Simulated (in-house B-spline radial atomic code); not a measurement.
# La¹³⁺: binding energies from hole states

Aim: the cost of two holes at once in La¹³⁺, against the sum of the two single holes.

Program: in-house B-spline radial atomic code version 1. Level of theory: Dirac-Hartree-Fock, average of configuration, Fermi nucleus, basis-set limit. These are calculated values, not measurements, unless marked.

### Step 1. Starting point

```
element       : lanthanum (Z = 57)
charge        : +13
electrons     : 44
configuration : [Kr] 4d8
Hamiltonian   : Dirac-Coulomb
nucleus       : Fermi, rms radius 4.855 fm
```

The outer shells:

[Kr] 4d8
```
[Kr] core
4d [↑↓][↑↓][↑↓][↑ ][↑ ]
```

The boxes draw the filling by Hund's rule, which heavy ions in jj coupling don't follow; these runs average over all states of the configuration.

The run's settings:

```ini
Z = 57
electrons = 44.0
configuration = [Kr] 4d8
hamiltonian = dirac
method = hf
spin_polarised = False
nucleus = fermi
rms_radius = 4.855
mass_number = 139
atomic_mass = 138.906362927
speed_of_light = 137.035999084
```

This reference run was done before. Its total energy is -8441.155231 hartree, and its levels are (the highest eight at most):

```tsv
orbital	occupation	energy (eV)	<r> (bohr)
3p3/2	4	-1393.74	0.2850
3d3/2	4	-1118.30	0.2565
3d5/2	6	-1100.76	0.2602
4s1/2	2	-522.04	0.6424
4p1/2	2	-459.58	0.6586
4p3/2	4	-440.82	0.6808
4d3/2	3.2	-338.98	0.7182
4d5/2	4.8	-335.57	0.7258
```

Single holes known from earlier runs (ΔSCF): 1s 39335.4 eV, 2p3/2 5756.58 eV, 3s 1626.12 eV, 3d3/2 1106.93 eV, 4s 520.24 eV, 4p1/2 457.83 eV.

### Step 2. The 2p3/2 and 4s holes

In configurations, a minus sign after the shell means j = l − 1/2 and a plus sign j = l + 1/2; the count of electrons follows.

Settings: those of step 1 with these lines changed.

```diff
@@ -1,4 +1,4 @@
 Z = 57
-electrons = 44.0
-configuration = [Kr] 4d8
+electrons = 42.0
+configuration = 1s2 2s2 2p-2 2p+3 3s2 3p6 3d10 4s1 4p6 4d8
 hamiltonian = dirac
```

The program writes no log. Results of the run, from its result record (rounded, main fields):

```text
status: converged
iterations: 9
energy [hartree]: {"total": -8208.93874694, "kinetic": 8801.22761656, "nuclear": -19486.948579, "coulomb": 2652.43520551, "exact_exchange": -175.652989987}
breit [hartree]: {"gaunt": 7.259164, "retardation": -0.7293618, "frequency_dependence": -0.06969761}
qed [hartree]: {"self_energy": 5.302384, "uehling": -0.7734585, "wichmann_kroll": 0.0200962}
recoil [hartree]: 0.02237967
total_with_corrections [hartree]: -8197.90724087
orbitals [hartree, bohr; first row names the columns]:
  - ["name", "occ", "eps", "<r>"]
  - ["1s1/2", 2.0, -1458.9677, 0.025048]
  - ["2s1/2", 2.0, -249.11808, 0.10632]
  - ["2p1/2", 2.0, -236.51909, 0.08934]
  - ["2p3/2", 3.0, -221.15342, 0.095912]
  - ["3s1/2", 2.0, -64.509455, 0.27993]
  - ["3p1/2", 2.0, -58.875832, 0.26886]
  - ["3p3/2", 4.0, -55.629996, 0.27997]
  - ["3d3/2", 4.0, -45.84226, 0.25022]
  - ["3d5/2", 6.0, -45.068563, 0.25422]
  - ["4s1/2", 1.0, -22.037573, 0.62354]
  - ["4p1/2", 2.0, -19.567873, 0.63618]
  - ["4p3/2", 4.0, -18.804747, 0.65762]
  - ["4d3/2", 3.2, -15.098549, 0.6807]
  - ["4d5/2", 4.8, -14.93914, 0.6884]
sum_r [bohr^k]: {"-1": 341.8823, "1": 15.48181, "2": 9.147245}
energy_minus_base [hartree]: 232.216484
energy_minus_base_with_corrections [hartree]: 231.792173
```

Wall time 0.48 s (1 thread, shared host).

energy_minus_base is the energy less that of the reference run.

### Step 3. The 3s and 4p1/2 holes

Settings: those of step 2 with these lines changed.

```diff
@@ -2,3 +2,3 @@
 electrons = 42.0
-configuration = 1s2 2s2 2p-2 2p+3 3s2 3p6 3d10 4s1 4p6 4d8
+configuration = 1s2 2s2 2p6 3s1 3p6 3d10 4s2 4p-1 4p+4 4d8
 hamiltonian = dirac
```

Result record:

```text
status: converged
iterations: 9
energy [hartree]: {"total": -8363.1408795, "kinetic": 8947.32788476, "nuclear": -19840.6127552, "coulomb": 2712.72253511, "exact_exchange": -182.578544154}
breit [hartree]: {"gaunt": 7.667343, "retardation": -0.7986574, "frequency_dependence": -0.0871906}
qed [hartree]: {"self_energy": 5.269634, "uehling": -0.7656152, "wichmann_kroll": 0.0198979}
recoil [hartree]: 0.02189095
total_with_corrections [hartree]: -8351.8135774
orbitals [hartree, bohr; first row names the columns]:
  - ["name", "occ", "eps", "<r>"]
  - ["1s1/2", 2.0, -1452.7239, 0.025062]
  - ["2s1/2", 2.0, -246.12288, 0.10687]
  - ["2p1/2", 2.0, -232.44433, 0.089933]
  - ["2p3/2", 4.0, -217.21232, 0.095959]
  - ["3s1/2", 1.0, -64.017548, 0.28283]
  - ["3p1/2", 2.0, -57.81417, 0.27204]
  - ["3p3/2", 4.0, -54.765209, 0.28307]
  - ["3d3/2", 4.0, -44.946077, 0.25396]
  - ["3d5/2", 6.0, -44.302847, 0.25757]
  - ["4s1/2", 2.0, -21.722811, 0.62714]
  - ["4p1/2", 1.0, -19.593578, 0.63915]
  - ["4p3/2", 4.0, -18.778444, 0.66067]
  - ["4d3/2", 3.2, -14.906659, 0.68724]
  - ["4d5/2", 4.8, -14.87562, 0.69268]
sum_r [bohr^k]: {"-1": 348.0869, "1": 15.40813, "2": 9.182658}
energy_minus_base [hartree]: 78.0143512
energy_minus_base_with_corrections [hartree]: 77.8858366
```

Run time: 0.48 s. Hardware: 1 thread, shared host.

### Step 4. The 4s and 4p1/2 holes

Settings: those of step 3 with these lines changed.

```diff
@@ -2,3 +2,3 @@
 electrons = 42.0
-configuration = 1s2 2s2 2p6 3s1 3p6 3d10 4s2 4p-1 4p+4 4d8
+configuration = 1s2 2s2 2p6 3s2 3p6 3d10 4s1 4p-1 4p+4 4d8
 hamiltonian = dirac
```

Result record:

```text
status: converged
iterations: 9
energy [hartree]: {"total": -8404.10833402, "kinetic": 8994.63888329, "nuclear": -19961.1857939, "coulomb": 2748.71452236, "exact_exchange": -186.2759458}
breit [hartree]: {"gaunt": 7.714379, "retardation": -0.8013468, "frequency_dependence": -0.0864835}
qed [hartree]: {"self_energy": 5.314325, "uehling": -0.7716697, "wichmann_kroll": 0.02005282}
recoil [hartree]: 0.0220956
total_with_corrections [hartree]: -8392.69698177
orbitals [hartree, bohr; first row names the columns]:
  - ["name", "occ", "eps", "<r>"]
  - ["1s1/2", 2.0, -1451.0519, 0.025062]
  - ["2s1/2", 2.0, -244.82751, 0.10683]
  - ["2p1/2", 2.0, -231.01932, 0.089976]
  - ["2p3/2", 4.0, -215.80397, 0.096009]
  - ["3s1/2", 2.0, -62.964896, 0.28313]
  - ["3p1/2", 2.0, -57.109934, 0.27335]
  - ["3p3/2", 4.0, -54.097682, 0.28442]
  - ["3d3/2", 4.0, -43.997087, 0.25587]
  - ["3d5/2", 6.0, -43.36443, 0.25955]
  - ["4s1/2", 1.0, -21.575693, 0.6322]
  - ["4p1/2", 1.0, -19.253104, 0.64598]
  - ["4p3/2", 4.0, -18.459292, 0.66795]
  - ["4d3/2", 3.2, -14.675967, 0.6969]
  - ["4d5/2", 4.8, -14.648362, 0.70234]
sum_r [bohr^k]: {"-1": 350.2023, "1": 15.21048, "2": 9.029935}
energy_minus_base [hartree]: 37.0468967
energy_minus_base_with_corrections [hartree]: 37.0024322
```

Wall time 0.48 s (1 thread, shared host).

### Step 5. The 3s and 3d3/2 holes

Settings: those of step 4 with these lines changed.

```diff
@@ -2,3 +2,3 @@
 electrons = 42.0
-configuration = 1s2 2s2 2p6 3s2 3p6 3d10 4s1 4p-1 4p+4 4d8
+configuration = 1s2 2s2 2p6 3s1 3p6 3d-3 3d+6 4s2 4p6 4d8
 hamiltonian = dirac
```

Result record:

```text
status: converged
iterations: 9
energy [hartree]: {"total": -8338.31541108, "kinetic": 8924.19406135, "nuclear": -19754.9736923, "coulomb": 2672.51422192, "exact_exchange": -180.050002022}
breit [hartree]: {"gaunt": 7.651244, "retardation": -0.7983328, "frequency_dependence": -0.08747491}
qed [hartree]: {"self_energy": 5.273396, "uehling": -0.76597, "wichmann_kroll": 0.01990761}
recoil [hartree]: 0.02190525
total_with_corrections [hartree]: -8327.00073508
orbitals [hartree, bohr; first row names the columns]:
  - ["name", "occ", "eps", "<r>"]
  - ["1s1/2", 2.0, -1454.3107, 0.025063]
  - ["2s1/2", 2.0, -247.78613, 0.10682]
  - ["2p1/2", 2.0, -234.05738, 0.089838]
  - ["2p3/2", 4.0, -218.91286, 0.095918]
  - ["3s1/2", 1.0, -65.001372, 0.28141]
  - ["3p1/2", 2.0, -58.711304, 0.27011]
  - ["3p3/2", 4.0, -55.768595, 0.28124]
  - ["3d3/2", 3.0, -45.995382, 0.26179]
  - ["3d5/2", 6.0, -45.484233, 0.25508]
  - ["4s1/2", 2.0, -22.100343, 0.62106]
  - ["4p1/2", 2.0, -19.793665, 0.63324]
  - ["4p3/2", 4.0, -19.046961, 0.65354]
  - ["4d3/2", 3.2, -15.313196, 0.66727]
  - ["4d5/2", 4.8, -15.109038, 0.68243]
sum_r [bohr^k]: {"-1": 346.5845, "1": 15.62329, "2": 9.34358}
energy_minus_base [hartree]: 102.83982
energy_minus_base_with_corrections [hartree]: 102.698679
```

Wall time 0.47 s (1 thread, shared host).

### Step 6. The 1s and 1s holes

Settings: those of step 5 with these lines changed.

```diff
@@ -2,3 +2,3 @@
 electrons = 42.0
-configuration = 1s2 2s2 2p6 3s1 3p6 3d-3 3d+6 4s2 4p6 4d8
+configuration = 2s2 2p6 3s2 3p6 3d10 4s2 4p6 4d8
 hamiltonian = dirac
```

Result record:

```text
status: converged
iterations: 9
energy [hartree]: {"total": -5516.68240361, "kinetic": 5814.12750716, "nuclear": -13655.3984069, "coulomb": 2476.47813505, "exact_exchange": -151.889638936}
breit [hartree]: {"gaunt": 2.314863, "retardation": -0.200191, "frequency_dependence": -0.004260946}
qed [hartree]: {"self_energy": 0.9694606, "uehling": -0.1149917, "wichmann_kroll": 0.002993894}
recoil [hartree]: 0.01669244
total_with_corrections [hartree]: -5513.6978372
orbitals [hartree, bohr; first row names the columns]:
  - ["name", "occ", "eps", "<r>"]
  - ["2s1/2", 2.0, -259.12677, 0.10428]
  - ["2p1/2", 2.0, -249.27935, 0.086762]
  - ["2p3/2", 4.0, -232.13599, 0.092856]
  - ["3s1/2", 2.0, -66.796816, 0.27398]
  - ["3p1/2", 2.0, -61.549381, 0.26158]
  - ["3p3/2", 4.0, -58.059681, 0.27313]
  - ["3d3/2", 4.0, -47.674393, 0.24382]
  - ["3d5/2", 6.0, -46.902866, 0.24756]
  - ["4s1/2", 2.0, -22.479743, 0.61212]
  - ["4p1/2", 2.0, -20.232509, 0.62008]
  - ["4p3/2", 4.0, -19.412662, 0.64147]
  - ["4d3/2", 3.2, -15.422845, 0.6659]
  - ["4d5/2", 4.8, -15.263239, 0.67326]
sum_r [bohr^k]: {"-1": 239.5693, "1": 15.7706, "2": 9.159968}
energy_minus_base [hartree]: 2924.47283
energy_minus_base_with_corrections [hartree]: 2916.00158
```

Run time: 0.42 s. Hardware: 1 thread, shared host.

### Step 7. Results

| two holes | ΔSCF (eV) | less the two single holes (eV) |
| --- | --- | --- |
| 2p3/2 and 4s | 6318.93 | 42.11 |
| 3s and 4p1/2 | 2122.88 | 38.93 |
| 4s and 4p1/2 | 1008.10 | 30.03 |
| 3s and 3d3/2 | 2798.41 | 65.37 |
| 1s and 1s | 79579.0 | 908.24 |

Two holes cost more than the sum of each, because the second electron leaves a more charged ion. The excess runs from 30.0 eV (4s and 4p1/2) to 908.2 eV (1s and 1s); it tends to be largest where both holes are compact. Two partly filled shells share a symmetry and can mix in the average, which may lower the energy, in these hole states: 3s and 3d3/2; 3d3/2. Values are for the free ion, measured from the vacuum level.
